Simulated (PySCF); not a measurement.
# ZnAg radical: EPR parameters

Wanted: EPR parameters for ZnAg radical (`[Zn][Ag]`).

Computed with PySCF 2.14.0 and routines of our own; the level stands in each step. Atoms count from 0.

**What was measured.**

Aldegunde, Hutson, Hyperfine structure of 2Sigma molecules containing alkaline-earth atoms, arXiv:1711.09467 reports: a(iso) of 107Ag -1324 MHz.

The results are compared with them further down.

### 1 The starting structure

2 atoms, charge 0, multiplicity 2; geometry from: GFN2-xTB.

### 2 Relaxing the molecule at PBE0-D3(BJ)/def2-SVP

The job: settings as JSON, then the geometry in Å.

```
{"job": {"xc": "PBE0", "basis": "def2-SVP", "d3": "d3bj", "grid": 1, "maxiter": 30, "shake": 0.01, "kind": "geom"}, "charge": 0, "multiplicity": 2}
Zn     1.280150    -0.028770     0.001720
Ag    -1.262660    -0.000050    -0.013850
```

Started as:

```
$ OMP_NUM_THREADS=1 python heavy_run.py task.json out
```

One launch serves the whole session: the jobs run in the order shown.

The program printed:

```text
step   0  E = -1925.83544710  max force = 0.000705
step   1  E = -1925.83545468  max force = 0.000030
optimisation converged
```

It took 9.5 s on 1 thread of Arm Neoverse V2, shared host; peak memory 0.36 GiB.

Relaxation path:

| step | energy from step 0 (eV) | largest force component (eV/Å) |
| --- | --- | --- |
| 0 | 0.0000 | 0.0363 |
| 1 | -0.0002 | 0.0015 |

The bond:

| bond | before (Å) | after (Å) | change (Å) |
| --- | --- | --- | --- |
| Zn0–Ag1 | 2.543 | 2.553 | +0.010 |

The final coordinates are the input of the step that follows.

| at the end point | value |
| --- | --- |
| point group (found at 0.08 Å tolerance) | Cinfv |
| rotational constants (GHz, main isotopes) | 1.939, 1.939 |
| dipole moment (D) | 0.74 |
| ⟨S²⟩ | 0.760 |

### 3 EPR parameters: BP86/pcH-1 Ag:dyall-v2z Zn:dyall-v2z (BP86), spin–orbit

The job: settings as JSON, then the geometry in Å.

```
{"job": {"kind": "hepr", "xc": "BP86", "basis": {"default": "pcH-1", "Ag": "dyall-v2z", "Zn": "dyall-v2z"}, "rel": "so"}, "charge": 0, "multiplicity": 2}
Zn     1.282135    -0.059138     0.013733
Ag    -1.268705     0.030147    -0.029719
```

Level: BP86/pcH-1 Ag:dyall-v2z Zn:dyall-v2z EPR parameters from three collinear SCF solutions, X2C with spin-orbit coupling, screened-nuclear two-electron part, Gaussian nuclei, gas phase.

The program printed:

```text
spin-free SCF
start: lowest of 5 solutions in x2c-SVPall, at 0.0000 0.0000 0.0000 0.0000 0.0000 Eh above it
final grid: 27480 points
cycle   1  E = -7112.3345143796  dE = -7.290e-01  |g| = 1.402e+00  |ddm| = 6.178e-01
cycle   2  E = -7112.2902552639  dE =  4.426e-02  |g| = 7.010e-01  |ddm| = 2.498e-01
cycle   3  E = -7112.2254288225  dE =  6.483e-02  |g| = 1.026e+00  |ddm| = 4.910e-01
cycle   4  E = -7112.3433586830  dE = -1.179e-01  |g| = 5.444e-02  |ddm| = 3.202e-01
cycle   5  E = -7112.3436517451  dE = -2.931e-04  |g| = 3.403e-02  |ddm| = 6.739e-02
cycle   6  E = -7112.3439732279  dE = -3.215e-04  |g| = 4.885e-03  |ddm| = 3.035e-02
cycle   7  E = -7112.3439778609  dE = -4.633e-06  |g| = 1.242e-03  |ddm| = 2.370e-03
cycle   8  E = -7112.3439786655  dE = -8.047e-07  |g| = 1.519e-04  |ddm| = 2.166e-03
cycle   9  E = -7112.3439786786  dE = -1.307e-08  |g| = 4.125e-05  |ddm| = 3.424e-04
cycle  10  E = -7112.3439786798  dE = -1.196e-09  |g| = 1.286e-05  |ddm| = 9.056e-05
converged SCF energy = -7112.3439786798
two-component SCF, magnetisation along principal axis 1
cycle   1  E = -7111.8797326903  dE = -7.112e+03  |FDS-SDF| = 7.561e+01
cycle   2  E = -7112.9254423254  dE = -1.046e+00  |FDS-SDF| = 4.097e-02
cycle   3  E = -7112.9254446747  dE = -2.349e-06  |FDS-SDF| = 8.623e-03
cycle   4  E = -7112.9254440917  dE =  5.831e-07  |FDS-SDF| = 5.452e-03
cycle   5  E = -7112.9254451810  dE = -1.089e-06  |FDS-SDF| = 2.403e-03
cycle   6  E = -7112.9254457784  dE = -5.975e-07  |FDS-SDF| = 2.543e-04
cycle   7  E = -7112.9254458016  dE = -2.321e-08  |FDS-SDF| = 1.341e-04
cycle   8  E = -7112.9254458037  dE = -2.091e-09  |FDS-SDF| = 4.440e-05
converged, E = -7112.9254458037
two-component SCF, magnetisation along principal axis 2
cycle   1  E = -7111.8797326904  dE = -7.112e+03  |FDS-SDF| = 7.561e+01
cycle   2  E = -7112.9254427247  dE = -1.046e+00  |FDS-SDF| = 4.097e-02
cycle   3  E = -7112.9254450741  dE = -2.349e-06  |FDS-SDF| = 8.624e-03
cycle   4  E = -7112.9254444849  dE =  5.892e-07  |FDS-SDF| = 5.457e-03
cycle   5  E = -7112.9254455756  dE = -1.091e-06  |FDS-SDF| = 2.405e-03
cycle   6  E = -7112.9254461769  dE = -6.013e-07  |FDS-SDF| = 2.552e-04
cycle   7  E = -7112.9254462005  dE = -2.357e-08  |FDS-SDF| = 1.358e-04
cycle   8  E = -7112.9254462025  dE = -2.025e-09  |FDS-SDF| = 4.366e-05
converged, E = -7112.9254462025
two-component SCF, magnetisation along principal axis 3
cycle   1  E = -7111.8797326903  dE = -7.112e+03  |FDS-SDF| = 7.561e+01
cycle   2  E = -7112.9254427247  dE = -1.046e+00  |FDS-SDF| = 4.097e-02
cycle   3  E = -7112.9254450740  dE = -2.349e-06  |FDS-SDF| = 8.624e-03
cycle   4  E = -7112.9254444848  dE =  5.893e-07  |FDS-SDF| = 5.457e-03
cycle   5  E = -7112.9254455755  dE = -1.091e-06  |FDS-SDF| = 2.405e-03
cycle   6  E = -7112.9254461768  dE = -6.013e-07  |FDS-SDF| = 2.552e-04
cycle   7  E = -7112.9254462003  dE = -2.349e-08  |FDS-SDF| = 1.358e-04
cycle   8  E = -7112.9254462023  dE = -2.052e-09  |FDS-SDF| = 4.366e-05
converged, E = -7112.9254462023

g tensor 1.98354 1.98354 2.00246   isotropic 1.98985

Hyperfine (MHz)
atom isotope      a_iso        A1        A2        A3
  0   67Zn      358.16     350.04     350.04     374.40
  1  107Ag    -1278.26   -1278.30   -1278.24   -1278.24

Field gradients (au) and densities at the nuclei (bohr^-3)
atom        Vxx        Vyy        Vzz        centre      nuclear mean
  0 Zn     0.2440     0.2444    -0.4884      23203.368      23186.354
  1 Ag     0.0371     0.0374    -0.0745     143905.498     140708.436
without picture change
  1 Ag                          -0.1482                    296394.835
```

Wall time 31 s (1 thread of Arm Neoverse V2, shared host); peak memory 0.62 GiB.

In short:

| quantity | value |
| --- | --- |
| g(iso) | 1.9898 |

Mulliken spin populations:

| atom | value (e) |
| --- | --- |
| Zn0 | 0.33 |
| Ag1 | 0.67 |

### 4 EPR parameters: PBE/pcH-1 Ag:dyall-v2z Zn:dyall-v2z (PBE), spin–orbit

The job: settings as JSON, then the geometry in Å.

```
{"job": {"kind": "hepr", "xc": "PBE", "basis": {"default": "pcH-1", "Ag": "dyall-v2z", "Zn": "dyall-v2z"}, "rel": "so"}, "charge": 0, "multiplicity": 2}
Zn     1.282135    -0.059138     0.013733
Ag    -1.268705     0.030147    -0.029719
```

Method: PBE/pcH-1 Ag:dyall-v2z Zn:dyall-v2z EPR parameters from three collinear SCF solutions, X2C with spin-orbit coupling, screened-nuclear two-electron part, Gaussian nuclei, gas phase.

The program printed:

```text
spin-free SCF
start: lowest of 4 solutions in x2c-SVPall, at 0.0000 0.0000 0.0000 0.0000 Eh above it
final grid: 27480 points
cycle   1  E = -7110.7497569811  dE = -7.249e-01  |g| = 1.498e+00  |ddm| = 6.136e-01
cycle   2  E = -7110.7090830882  dE =  4.067e-02  |g| = 6.699e-01  |ddm| = 2.416e-01
cycle   3  E = -7110.6337984056  dE =  7.528e-02  |g| = 1.051e+00  |ddm| = 4.927e-01
cycle   4  E = -7110.7578693239  dE = -1.241e-01  |g| = 5.086e-02  |ddm| = 3.274e-01
cycle   5  E = -7110.7581268461  dE = -2.575e-04  |g| = 3.256e-02  |ddm| = 6.459e-02
cycle   6  E = -7110.7584242726  dE = -2.974e-04  |g| = 4.685e-03  |ddm| = 2.930e-02
cycle   7  E = -7110.7584283270  dE = -4.054e-06  |g| = 1.197e-03  |ddm| = 2.239e-03
cycle   8  E = -7110.7584291332  dE = -8.062e-07  |g| = 1.527e-04  |ddm| = 2.191e-03
cycle   9  E = -7110.7584291476  dE = -1.443e-08  |g| = 5.179e-05  |ddm| = 3.777e-04
cycle  10  E = -7110.7584291497  dE = -2.039e-09  |g| = 1.581e-05  |ddm| = 8.561e-05
converged SCF energy = -7110.7584291497
two-component SCF, magnetisation along principal axis 1
cycle   1  E = -7110.2944046410  dE = -7.110e+03  |FDS-SDF| = 7.559e+01
cycle   2  E = -7111.3394811227  dE = -1.045e+00  |FDS-SDF| = 4.100e-02
cycle   3  E = -7111.3394835061  dE = -2.383e-06  |FDS-SDF| = 8.524e-03
cycle   4  E = -7111.3394830605  dE =  4.456e-07  |FDS-SDF| = 5.226e-03
cycle   5  E = -7111.3394840332  dE = -9.727e-07  |FDS-SDF| = 2.354e-03
cycle   6  E = -7111.3394845710  dE = -5.378e-07  |FDS-SDF| = 2.459e-04
cycle   7  E = -7111.3394845891  dE = -1.817e-08  |FDS-SDF| = 9.551e-05
cycle   8  E = -7111.3394845908  dE = -1.655e-09  |FDS-SDF| = 5.537e-05
converged, E = -7111.3394845908
two-component SCF, magnetisation along principal axis 2
cycle   1  E = -7110.2944046410  dE = -7.110e+03  |FDS-SDF| = 7.559e+01
cycle   2  E = -7111.3394815126  dE = -1.045e+00  |FDS-SDF| = 4.100e-02
cycle   3  E = -7111.3394838964  dE = -2.384e-06  |FDS-SDF| = 8.524e-03
cycle   4  E = -7111.3394834464  dE =  4.499e-07  |FDS-SDF| = 5.230e-03
cycle   5  E = -7111.3394844194  dE = -9.729e-07  |FDS-SDF| = 2.355e-03
cycle   6  E = -7111.3394849600  dE = -5.407e-07  |FDS-SDF| = 2.446e-04
cycle   7  E = -7111.3394849783  dE = -1.830e-08  |FDS-SDF| = 9.854e-05
cycle   8  E = -7111.3394849800  dE = -1.692e-09  |FDS-SDF| = 5.461e-05
converged, E = -7111.3394849800
two-component SCF, magnetisation along principal axis 3
cycle   1  E = -7110.2944046410  dE = -7.110e+03  |FDS-SDF| = 7.559e+01
cycle   2  E = -7111.3394815126  dE = -1.045e+00  |FDS-SDF| = 4.100e-02
cycle   3  E = -7111.3394838963  dE = -2.384e-06  |FDS-SDF| = 8.524e-03
cycle   4  E = -7111.3394834463  dE =  4.500e-07  |FDS-SDF| = 5.230e-03
cycle   5  E = -7111.3394844193  dE = -9.730e-07  |FDS-SDF| = 2.355e-03
cycle   6  E = -7111.3394849600  dE = -5.407e-07  |FDS-SDF| = 2.446e-04
cycle   7  E = -7111.3394849783  dE = -1.829e-08  |FDS-SDF| = 9.854e-05
cycle   8  E = -7111.3394849800  dE = -1.654e-09  |FDS-SDF| = 5.461e-05
converged, E = -7111.3394849800

g tensor 1.98323 1.98323 2.00246   isotropic 1.98964

Hyperfine (MHz)
atom isotope      a_iso        A1        A2        A3
  0   67Zn      355.75     347.66     347.66     371.94
  1  107Ag    -1243.03   -1243.06   -1243.06   -1242.97

Field gradients (au) and densities at the nuclei (bohr^-3)
atom        Vxx        Vyy        Vzz        centre      nuclear mean
  0 Zn     0.2489     0.2493    -0.4982      23187.873      23170.917
  1 Ag     0.0388     0.0390    -0.0778     143745.426     140559.941
without picture change
  1 Ag                          -0.1521                    296083.845
```

Run time: 30 s. Hardware: 1 thread of Arm Neoverse V2, shared host; peak memory 0.63 GiB.

In short:

| quantity | value |
| --- | --- |
| g(iso) | 1.9896 |

### 5 EPR parameters: B3LYP/pcH-1 Ag:dyall-v2z Zn:dyall-v2z (B3LYP), spin–orbit

The job: settings as JSON, then the geometry in Å.

```
{"job": {"kind": "hepr", "xc": "B3LYP", "basis": {"default": "pcH-1", "Ag": "dyall-v2z", "Zn": "dyall-v2z"}, "rel": "so"}, "charge": 0, "multiplicity": 2}
Zn     1.282135    -0.059138     0.013733
Ag    -1.268705     0.030147    -0.029719
```

Method: B3LYP/pcH-1 Ag:dyall-v2z Zn:dyall-v2z EPR parameters from three collinear SCF solutions, X2C with spin-orbit coupling, screened-nuclear two-electron part, Gaussian nuclei, gas phase.

The program printed:

```text
spin-free SCF
start: lowest of 5 solutions in x2c-SVPall, at 0.0000 0.0000 0.0000 0.0000 0.0000 Eh above it
final grid: 27480 points
cycle   1  E = -7111.5161804541  dE = -7.154e-01  |g| = 9.778e-01  |ddm| = 5.581e-01
cycle   2  E = -7111.4991219494  dE =  1.706e-02  |g| = 4.696e-01  |ddm| = 1.557e-01
cycle   3  E = -7111.4856104885  dE =  1.351e-02  |g| = 5.817e-01  |ddm| = 2.614e-01
cycle   4  E = -7111.5219750978  dE = -3.636e-02  |g| = 2.764e-02  |ddm| = 1.524e-01
cycle   5  E = -7111.5220349569  dE = -5.986e-05  |g| = 1.171e-02  |ddm| = 1.777e-02
cycle   6  E = -7111.5220637193  dE = -2.876e-05  |g| = 1.248e-03  |ddm| = 7.449e-03
cycle   7  E = -7111.5220640706  dE = -3.512e-07  |g| = 1.825e-04  |ddm| = 7.703e-04
cycle   8  E = -7111.5220640799  dE = -9.380e-09  |g| = 4.187e-05  |ddm| = 1.704e-04
converged SCF energy = -7111.5220640799
two-component SCF, magnetisation along principal axis 1
cycle   1  E = -7111.0582339698  dE = -7.111e+03  |FDS-SDF| = 7.556e+01
cycle   2  E = -7112.1024987093  dE = -1.044e+00  |FDS-SDF| = 2.176e-01
cycle   3  E = -7112.1027558837  dE = -2.572e-04  |FDS-SDF| = 8.086e-03
cycle   4  E = -7112.1027561566  dE = -2.729e-07  |FDS-SDF| = 6.732e-03
cycle   5  E = -7112.1027582091  dE = -2.053e-06  |FDS-SDF| = 2.355e-03
cycle   6  E = -7112.1027587498  dE = -5.407e-07  |FDS-SDF| = 3.375e-04
cycle   7  E = -7112.1027587719  dE = -2.207e-08  |FDS-SDF| = 6.177e-05
converged, E = -7112.1027587719
two-component SCF, magnetisation along principal axis 2
cycle   1  E = -7111.0582339698  dE = -7.111e+03  |FDS-SDF| = 7.556e+01
cycle   2  E = -7112.1024987389  dE = -1.044e+00  |FDS-SDF| = 2.176e-01
cycle   3  E = -7112.1027558906  dE = -2.572e-04  |FDS-SDF| = 8.086e-03
cycle   4  E = -7112.1027561565  dE = -2.659e-07  |FDS-SDF| = 6.732e-03
cycle   5  E = -7112.1027582084  dE = -2.052e-06  |FDS-SDF| = 2.355e-03
cycle   6  E = -7112.1027587484  dE = -5.401e-07  |FDS-SDF| = 3.369e-04
cycle   7  E = -7112.1027587700  dE = -2.159e-08  |FDS-SDF| = 6.122e-05
converged, E = -7112.1027587700
two-component SCF, magnetisation along principal axis 3
cycle   1  E = -7111.0582339697  dE = -7.111e+03  |FDS-SDF| = 7.556e+01
cycle   2  E = -7112.1024987390  dE = -1.044e+00  |FDS-SDF| = 2.176e-01
cycle   3  E = -7112.1027558905  dE = -2.572e-04  |FDS-SDF| = 8.086e-03
cycle   4  E = -7112.1027561565  dE = -2.660e-07  |FDS-SDF| = 6.732e-03
cycle   5  E = -7112.1027582083  dE = -2.052e-06  |FDS-SDF| = 2.355e-03
cycle   6  E = -7112.1027587485  dE = -5.402e-07  |FDS-SDF| = 3.369e-04
cycle   7  E = -7112.1027587700  dE = -2.158e-08  |FDS-SDF| = 6.122e-05
converged, E = -7112.1027587700

g tensor 1.98433 1.98433 2.00242   isotropic 1.99036

Hyperfine (MHz)
atom isotope      a_iso        A1        A2        A3
  0   67Zn      338.25     330.54     330.54     353.68
  1  107Ag    -1286.57   -1287.36   -1287.36   -1284.98

Field gradients (au) and densities at the nuclei (bohr^-3)
atom        Vxx        Vyy        Vzz        centre      nuclear mean
  0 Zn     0.2525     0.2527    -0.5052      23167.638      23150.712
  1 Ag     0.0777     0.0779    -0.1556     143689.392     140499.186
without picture change
  1 Ag                          -0.2297                    295924.815
```

It took 74 s on 1 thread of Arm Neoverse V2, shared host; peak memory 0.87 GiB.

In short:

| quantity | value |
| --- | --- |
| g(iso) | 1.9904 |

### 6 EPR parameters: BHandHLYP/pcH-1 Ag:dyall-v2z Zn:dyall-v2z (BHandHLYP), spin–orbit

The job: settings as JSON, then the geometry in Å.

```
{"job": {"kind": "hepr", "xc": "BHandHLYP", "basis": {"default": "pcH-1", "Ag": "dyall-v2z", "Zn": "dyall-v2z"}, "rel": "so"}, "charge": 0, "multiplicity": 2}
Zn     1.282135    -0.059138     0.013733
Ag    -1.268705     0.030147    -0.029719
```

Method: BHandHLYP/pcH-1 Ag:dyall-v2z Zn:dyall-v2z EPR parameters from three collinear SCF solutions, X2C with spin-orbit coupling, screened-nuclear two-electron part, Gaussian nuclei, gas phase.

The program printed:

```text
spin-free SCF
start: lowest of 4 solutions in x2c-SVPall, at 0.0000 0.0000 0.0000 0.0000 Eh above it
final grid: 27480 points
cycle   1  E = -7111.3045680055  dE = -6.933e-01  |g| = 6.804e-01  |ddm| = 4.757e-01
cycle   2  E = -7111.3016611645  dE =  2.907e-03  |g| = 2.296e-01  |ddm| = 8.082e-02
cycle   3  E = -7111.2996304442  dE =  2.031e-03  |g| = 2.652e-01  |ddm| = 1.109e-01
cycle   4  E = -7111.3068229836  dE = -7.193e-03  |g| = 1.177e-02  |ddm| = 6.036e-02
cycle   5  E = -7111.3068320541  dE = -9.071e-06  |g| = 3.403e-03  |ddm| = 4.549e-03
cycle   6  E = -7111.3068341831  dE = -2.129e-06  |g| = 2.166e-04  |ddm| = 1.746e-03
cycle   7  E = -7111.3068342356  dE = -5.250e-08  |g| = 9.387e-05  |ddm| = 5.991e-04
cycle   8  E = -7111.3068342509  dE = -1.529e-08  |g| = 4.264e-05  |ddm| = 2.590e-04
cycle   9  E = -7111.3068342622  dE = -1.136e-08  |g| = 1.715e-05  |ddm| = 3.625e-04
cycle  10  E = -7111.3068342632  dE = -9.941e-10  |g| = 5.052e-06  |ddm| = 1.084e-04
converged SCF energy = -7111.3068342632
two-component SCF, magnetisation along principal axis 1
cycle   1  E = -7110.8436347437  dE = -7.111e+03  |FDS-SDF| = 7.548e+01
cycle   2  E = -7111.8845877074  dE = -1.041e+00  |FDS-SDF| = 5.266e-01
cycle   3  E = -7111.8859200138  dE = -1.332e-03  |FDS-SDF| = 2.087e-02
cycle   4  E = -7111.8859466149  dE = -2.660e-05  |FDS-SDF| = 4.380e-03
cycle   5  E = -7111.8859485030  dE = -1.888e-06  |FDS-SDF| = 3.486e-03
cycle   6  E = -7111.8859496364  dE = -1.133e-06  |FDS-SDF| = 6.154e-04
cycle   7  E = -7111.8859498562  dE = -2.198e-07  |FDS-SDF| = 2.831e-04
cycle   8  E = -7111.8859499374  dE = -8.119e-08  |FDS-SDF| = 1.826e-04
cycle   9  E = -7111.8859499771  dE = -3.970e-08  |FDS-SDF| = 8.193e-05
cycle  10  E = -7111.8859499989  dE = -2.179e-08  |FDS-SDF| = 1.668e-05
converged, E = -7111.8859499989
two-component SCF, magnetisation along principal axis 2
cycle   1  E = -7110.8436347437  dE = -7.111e+03  |FDS-SDF| = 7.548e+01
cycle   2  E = -7111.8845875890  dE = -1.041e+00  |FDS-SDF| = 5.266e-01
cycle   3  E = -7111.8859196324  dE = -1.332e-03  |FDS-SDF| = 2.087e-02
cycle   4  E = -7111.8859460513  dE = -2.642e-05  |FDS-SDF| = 4.375e-03
cycle   5  E = -7111.8859478449  dE = -1.794e-06  |FDS-SDF| = 3.481e-03
cycle   6  E = -7111.8859489321  dE = -1.087e-06  |FDS-SDF| = 6.016e-04
cycle   7  E = -7111.8859491144  dE = -1.823e-07  |FDS-SDF| = 2.665e-04
cycle   8  E = -7111.8859491756  dE = -6.121e-08  |FDS-SDF| = 1.668e-04
cycle   9  E = -7111.8859492041  dE = -2.849e-08  |FDS-SDF| = 7.037e-05
converged, E = -7111.8859492041
two-component SCF, magnetisation along principal axis 3
cycle   1  E = -7110.8436347437  dE = -7.111e+03  |FDS-SDF| = 7.548e+01
cycle   2  E = -7111.8845875889  dE = -1.041e+00  |FDS-SDF| = 5.266e-01
cycle   3  E = -7111.8859196323  dE = -1.332e-03  |FDS-SDF| = 2.087e-02
cycle   4  E = -7111.8859460512  dE = -2.642e-05  |FDS-SDF| = 4.375e-03
cycle   5  E = -7111.8859478449  dE = -1.794e-06  |FDS-SDF| = 3.481e-03
cycle   6  E = -7111.8859489322  dE = -1.087e-06  |FDS-SDF| = 6.016e-04
cycle   7  E = -7111.8859491143  dE = -1.821e-07  |FDS-SDF| = 2.665e-04
cycle   8  E = -7111.8859491755  dE = -6.123e-08  |FDS-SDF| = 1.668e-04
cycle   9  E = -7111.8859492040  dE = -2.849e-08  |FDS-SDF| = 7.037e-05
converged, E = -7111.8859492040

g tensor 1.98638 1.98638 2.00242   isotropic 1.99172

Hyperfine (MHz)
atom isotope      a_iso        A1        A2        A3
  0   67Zn      307.42     300.23     300.23     321.79
  1  107Ag    -1273.36   -1275.74   -1275.74   -1268.61

Field gradients (au) and densities at the nuclei (bohr^-3)
atom        Vxx        Vyy        Vzz        centre      nuclear mean
  0 Zn     0.2802     0.2804    -0.5606      23154.163      23137.297
  1 Ag     0.1425     0.1427    -0.2852     143571.309     140385.079
without picture change
  1 Ag                          -0.3640                    295660.647
```

Wall time 92 s (1 thread of Arm Neoverse V2, shared host); peak memory 0.86 GiB.

From this job:

| quantity | value |
| --- | --- |
| g(iso) | 1.9917 |

### 7 Summary of results

| quantity | value |
| --- | --- |
| point group | Cinfv |
| rotational constants (main isotopes) | 1.94, 1.94 GHz |
| g(iso) (step 3, BP86/pcH-1 Ag:dyall-v2z Zn:dyall-v2z (BP86), spin–orbit) | 1.9898 |
| a(iso) (step 3, BP86/pcH-1 Ag:dyall-v2z Zn:dyall-v2z (BP86), spin–orbit) | 107Ag Ag1 -1278.3, 67Zn Zn0 358.2 MHz |
| g(iso) (step 4, PBE/pcH-1 Ag:dyall-v2z Zn:dyall-v2z (PBE), spin–orbit) | 1.9896 |
| a(iso) (step 4, PBE/pcH-1 Ag:dyall-v2z Zn:dyall-v2z (PBE), spin–orbit) | 107Ag Ag1 -1243.0, 67Zn Zn0 355.8 MHz |
| g(iso) (step 5, B3LYP/pcH-1 Ag:dyall-v2z Zn:dyall-v2z (B3LYP), spin–orbit) | 1.9904 |
| a(iso) (step 5, B3LYP/pcH-1 Ag:dyall-v2z Zn:dyall-v2z (B3LYP), spin–orbit) | 107Ag Ag1 -1286.6, 67Zn Zn0 338.2 MHz |
| g(iso) (step 6, BHandHLYP/pcH-1 Ag:dyall-v2z Zn:dyall-v2z (BHandHLYP), spin–orbit) | 1.9917 |
| a(iso) (step 6, BHandHLYP/pcH-1 Ag:dyall-v2z Zn:dyall-v2z (BHandHLYP), spin–orbit) | 107Ag Ag1 -1273.4, 67Zn Zn0 307.4 MHz |

What this shows: With PBE0/def2-SVP, its start was all but relaxed already: 1 step gained 0.2 meV.

Measured a(iso) of 107Ag: -1324 MHz (Ar matrix; Aldegunde, Hutson, Hyperfine structure of 2Sigma molecules containing alkaline-earth atoms, arXiv:1711.09467); step 3, BP86/pcH-1 Ag:dyall-v2z Zn:dyall-v2z (BP86), spin–orbit gives -1278 MHz.

Measured a(iso) of 107Ag: -1324 MHz (Ar matrix; Aldegunde, Hutson, Hyperfine structure of 2Sigma molecules containing alkaline-earth atoms, arXiv:1711.09467); step 4, PBE/pcH-1 Ag:dyall-v2z Zn:dyall-v2z (PBE), spin–orbit gives -1243 MHz.

Measured a(iso) of 107Ag: -1324 MHz (Ar matrix; Aldegunde, Hutson, Hyperfine structure of 2Sigma molecules containing alkaline-earth atoms, arXiv:1711.09467); step 5, B3LYP/pcH-1 Ag:dyall-v2z Zn:dyall-v2z (B3LYP), spin–orbit gives -1287 MHz.

Measured a(iso) of 107Ag: -1324 MHz (Ar matrix; Aldegunde, Hutson, Hyperfine structure of 2Sigma molecules containing alkaline-earth atoms, arXiv:1711.09467); step 6, BHandHLYP/pcH-1 Ag:dyall-v2z Zn:dyall-v2z (BHandHLYP), spin–orbit gives -1273 MHz.
